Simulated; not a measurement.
**TiOs: stress in a strained cell**

TiOs is deformed so: zz strain of -1 %. What stress and forces result, by LAPW, PAW and all-electron datasets made for the crystal?

Method: DFT PBEsol, scalar-relativistic.

**1. The structure to begin with**

It takes space group Pm-3m (No. 221, cubic). The conventional cell has a = 3.080 Å, b = 3.080 Å, c = 3.080 Å, α = 90.00°, β = 90.00°, γ = 90.00°. Around Ti (site symmetry m-3m) lie 8 Os at 2.67 Å. Os (site symmetry m-3m) is surrounded by 8 Ti at 2.67 Å.

Structure file:

```
CELL_PARAMETERS angstrom
3.08000 0.00000 0.00000
0.00000 3.08000 0.00000
0.00000 0.00000 3.08000
ATOMIC_POSITIONS crystal
Ti 0.50000 0.50000 0.50000
Os 0.00000 0.00000 0.00000
```

Atoms are numbered in the order of the input: Ti1, Os2.

**2. After the deformation**

Space group Pm-3m before, P4/mmm after.

**3. All-electron LAPW**

Input file input.yaml:

```yaml
crystal:
  lattice:
    - [3.08, 0.0, 0.0]
    - [0.0, 3.08, 0.0]
    - [0.0, 0.0, 3.0492]
  atoms:
    - { symbol: Ti, position: [0.5, 0.5, 0.5] }
    - { symbol: Os, position: [0.0, 0.0, 0.0] }
kpoints:
  mp_grid: { grid: [13, 13, 13] }
  band_path:
    path:
      - [0.0, 0.0, 0.0]
      - [0.0, 0.5, 0.0]
      - [0.5, 0.5, 0.0]
      - [0.0, 0.0, 0.0]
      - [0.0, 0.0, 0.5]
      - [0.0, 0.5, 0.5]
      - [0.5, 0.5, 0.5]
      - [0.0, 0.0, 0.5]
      - [0.0, 0.5, 0.0]
    npoints: 5
scf:
  occupations: { method: fermi_dirac, width: 0.03 }
hamiltonian:
  xc: pbesol
  pseudopotentials: { kind: all_electron, lapw: { basis_error: 0.0005 } }
output:
  forces: true
  stress: true
  eigenvalues: true
```

Launch:

```console
$ dft run input.yaml --threads 1 --pin off --max-ram 3072MiB --backend cpu --events-out ev --progress --plain --runs-dir out
```

Log (excerpt; [...] marks lines left out):

```text
LAPW: plane waves up to 8.850 Å⁻¹, error target 5.0e-4 eV per atom; small_component_spin mean_spin; Ti in spheres of 1.287 Å, 12 of its electrons in bands, Dirac shells []; Os in spheres of 1.372 Å, 40 of its electrons in bands, Dirac shells []
[...]
Pseudopotentials: kind: all_electron
Pseudopotential: Ti, LAPW, valence charge 12, Koelling and Harmon's equation, gaussian nucleus
Pseudopotential: Os, LAPW, valence charge 40, Koelling and Harmon's equation, gaussian nucleus
Functional definition: PBEsol
[...]
Crystal: 2 atoms, lattice volume = 28.926 Å³
Basis set: ecut = 298.40851377929283 eV, 341 PW (Γ), exchange–correlation at level 2
Bands: 32, of which v1, the nominal top of the filled ones, is band 26 counted from 1 (25 counted from 0)
Symmetry: 16 space group operations
Space group: P4/mmm (ITA 123), of the structure as read, at distance tolerance 3.1e-5 Å
k-points: 196 of 2197
[...]
SCF iter   1: F=—  HF=-492501.938985 eV  |F-HF|=—  |Δ(HF+E_count)|=         —  Δρ=3.65e-2  dr2=3.25e-1  ethr=6.24e-4  ⟨swp⟩=2.4  Hψ=39782  notcnv=0
[...]
the basis was enlarged: its passes take 1.7 MiB over the memory plan, 1 of 1 planned eigensolver slots
[...]
SCF iter  10: F=-492501.427617 eV  HF=-492501.427617 eV  |F-HF|=8.44e-9  |Δ(HF+E_count)|=   9.66e-8  Δρ=5.06e-6  dr2=9.90e-9  ethr=1.08e-9  ⟨swp⟩=2.0  Hψ=18635  notcnv=0
[...]
NSCF: frozen V_eff on 41 k-points
SCF converged after 10 iterations
Free energy (F): -492501.427617 eV
[...]
E sigma→0 (E₀):  -492501.427117 eV
Entropy (-TS):   -0.001002 eV (-0.501 meV/atom)
Fermi energy:    23.943575 eV
[...]
--- Forces (eV/Å), atoms counted from 1 ---
  atom   1  Ti    -0.00000000     0.00000000     0.00000000
  atom   2  Os    -0.00000000     0.00000000     0.00000000
[...]
--- Stress (GPa, compression-positive) ---
       -3.197950       0.000000       0.000000
        0.000000      -3.197950       0.000000
        0.000000       0.000000       0.268654
  P = ⅓ Tr σ = -2.0424 GPa (-20.424 kbar)
--- Band table (eV; the first three rows and the last of 196) ---
[...]
```

Run time: 49 s. Hardware: 1 thread of Intel Xeon Platinum 8488C (Sapphire Rapids), shared host; peak memory 0.8 GiB.

Result: pressure -2.04 GPa; no gap.

**4. PAW on the default files**

Input file input.yaml:

```yaml
crystal:
  lattice:
    - [3.08, 0.0, 0.0]
    - [0.0, 3.08, 0.0]
    - [0.0, 0.0, 3.0492]
  atoms:
    - { symbol: Ti, position: [0.5, 0.5, 0.5] }
    - { symbol: Os, position: [0.0, 0.0, 0.0] }
kpoints:
  mp_grid: { grid: [13, 13, 13] }
scf:
  occupations: { method: fermi_dirac, width: 0.03 }
hamiltonian:
  xc: pbesol
  pseudopotentials: { kind: paw }
output:
  forces: true
  stress: true
  eigenvalues: true
  efg: { contact_densities: true }
```

Launch:

```console
$ dft run input.yaml --threads 1 --pin off --max-ram 3072MiB --backend cpu --events-out ev --progress --plain --runs-dir out
```

Log (excerpt; [...] marks lines left out):

```text
Os: output.efg is read without spin–orbit coupling, which moves field gradients at and beside such atoms by some per cent and up to a factor of two; PAW files take it under magnetization.noncollinear and magnetization.spin_orbit
[...]
Pseudopotentials: kind: paw
Pseudopotential: Ti, paw, valence charge 12, recommended cutoff 420 eV (normal)
Pseudopotential: Os, paw, valence charge 16, recommended cutoff 420 eV (normal)
[... 1 set-up line as earlier in the session ...]
[...]
Crystal: 2 atoms, lattice volume = 28.926 Å³
Basis set: ecut = 420 eV, 579 PW (Γ), exchange–correlation on 48×48×48 points (8 copies of the dense FFT grid, shifted against one another)
Bands: 18, of which v1, the nominal top of the filled ones, is band 14 counted from 1 (13 counted from 0)
[... 2 set-up lines as earlier in the session ...]
k-points: 196 of 2197
[...]
  atom   1  Ti     0.00000000     0.00000000     0.00000000
  atom   2  Os     0.00000000     0.00000000     0.00000000
[...]
--- Stress (GPa, compression-positive) ---
       -3.185437       0.000000       0.000000
        0.000000      -3.185437       0.000000
        0.000000       0.000000       0.281092
  P = ⅓ Tr σ = -2.0299 GPa (-20.299 kbar)
--- PAW observables at the nuclei: V_zz in 10²¹ V/m², potentials from the cell's mean, atoms counted from 1 ---
  atom   1  Ti V_zz =    -0.016965   η = 0.0000   by run symmetry: allowed
            electrostatic potential = -2541.352474 V   contact ρ = 56645.005003 e/Å³
  atom   2  Os V_zz =    -2.996206   η = 0.0000   by run symmetry: allowed
            electrostatic potential = -15461.855741 V   contact ρ = 10298634.279510 e/Å³
--- Band table (eV; the first three rows and the last of 196) ---
  k-point 0: bands = ["-65.4989", "-36.2581", "-24.8708", "-24.8708", "-24.8484", "-12.5123", "-12.5123", "-12.5032", "11.8405", "15.0500", "15.0716", "19.0162", "19.1237", "19.1237", "22.2468", "22.3677", "24.1780", "24.1780"]
[...]
```

Wall time 5.2 s (1 thread of Intel Xeon Platinum 8488C (Sapphire Rapids), shared host); peak memory 0.49 GiB.

In short: pressure -2.03 GPa; no gap; Vzz Ti1 -0.02 (η = 0.00), Os2 -3.00 (η = 0.00) (10²¹ V/m²).

**5. All-electron PAW on datasets made for the crystal**

input.yaml, as its differences from that of step 4:

```diff
@@ -14,3 +14,3 @@
   xc: pbesol
-  pseudopotentials: { kind: paw }
+  pseudopotentials: { kind: all_electron, datasets: crystal }
 output:
```

Launch:

```console
$ dft run input.yaml --threads 1 --pin off --max-ram 3072MiB --backend cpu --events-out ev --progress --plain --runs-dir out
```

Log (excerpt; [...] marks lines left out):

```text
[...]
band count auto-derived: 28 (N_el = 42.0; filled up to band 21; 26 by the electrons, moments and atoms)
Os: output.efg is read without spin–orbit coupling, which moves field gradients at and beside such atoms by some per cent and up to a factor of two; PAW files take it under magnetization.noncollinear and magnetization.spin_orbit
[...]
[... 1 set-up line as earlier in the session ...]
Pseudopotential: Ti, paw, valence charge 12, recommended cutoff 460 eV (normal), Koelling and Harmon's equation, gaussian nucleus
Pseudopotential: Os, paw, valence charge 30, recommended cutoff 460 eV (normal), Koelling and Harmon's equation, gaussian nucleus
[... 1 set-up line as earlier in the session ...]
[...]
Crystal: 2 atoms, lattice volume = 28.926 Å³
Basis set: ecut = 460 eV, 627 PW (Γ), exchange–correlation on 48×48×48 points (8 copies of the dense FFT grid, shifted against one another)
[...]
Fermi energy:    23.943556 eV
[...]
  The terms above E_closure are by the made datasets' own strengths, without shells solved beside the bands.
--- Forces (eV/Å), atoms counted from 1 ---
  atom   1  Ti     0.00000000    -0.00000000     0.00000000
  atom   2  Os     0.00000000     0.00000000     0.00000000
[...]
--- Stress (GPa, compression-positive) ---
       -3.196511       0.000000       0.000000
        0.000000      -3.196511       0.000000
        0.000000       0.000000       0.269962
  P = ⅓ Tr σ = -2.0410 GPa (-20.410 kbar)
--- PAW observables at the nuclei: V_zz in 10²¹ V/m², potentials from the cell's mean, atoms counted from 1 ---
  atom   1  Ti V_zz =    -0.018875   η = 0.0000   by run symmetry: allowed
            electrostatic potential = -2539.833583 V   contact ρ = 56691.959913 e/Å³
  atom   2  Os V_zz =    -3.024562   η = 0.0000   by run symmetry: allowed
            electrostatic potential = -15458.964958 V   contact ρ = 10292981.197238 e/Å³
--- Band table (eV; the first three rows and the last of 196) ---
[... band rows left out ...]
[...]
```

Run time: 41 s. Hardware: 1 thread of Intel Xeon Platinum 8488C (Sapphire Rapids), shared host; peak memory 1.1 GiB.

In short: pressure -2.04 GPa; no gap; Vzz Ti1 -0.02 (η = 0.00), Os2 -3.02 (η = 0.00) (10²¹ V/m²).

**6. Stress and forces compared**

Stress (GPa, compression positive):

| method | xx | yy | zz | yz | xz | xy |
| --- | --- | --- | --- | --- | --- | --- |
| LAPW | -3.20 | -3.20 | 0.27 | 0.00 | 0.00 | 0.00 |
| PAW | -3.19 | -3.19 | 0.28 | 0.00 | 0.00 | 0.00 |
| crystal datasets | -3.20 | -3.20 | 0.27 | 0.00 | 0.00 | 0.00 |

```
          method  pressure (GPa)  Vzz Ti1 (10²¹ V/m²)  Vzz Os2 (10²¹ V/m²)  SCF cycles, all passes
            LAPW           -2.04                    –                    –                      10
             PAW           -2.03                -0.02                -3.00                       6
crystal datasets           -2.04                -0.02                -3.02                      12
```

**7. Outcome**

| quantity | value |
| --- | --- |
| pressure | LAPW -2.04, PAW -2.03, crystal datasets -2.04 GPa |
| largest shear or deviatoric stress (LAPW) | 2.31 GPa |

The largest part of the stress beyond the pressure is 2.31 GPa in size, in the zz component; the atoms are carried along and not relaxed. No run of the undeformed cell stands beside it, so the pressure holds what the given cell had before the change. PAW: stress within 0.01 GPa of LAPW. Crystal datasets: stress within 0.01 GPa of LAPW. Spin-orbit coupling is left out, though the cell holds Os; in elements this heavy it can shift bands and gaps by tenths of an eV.
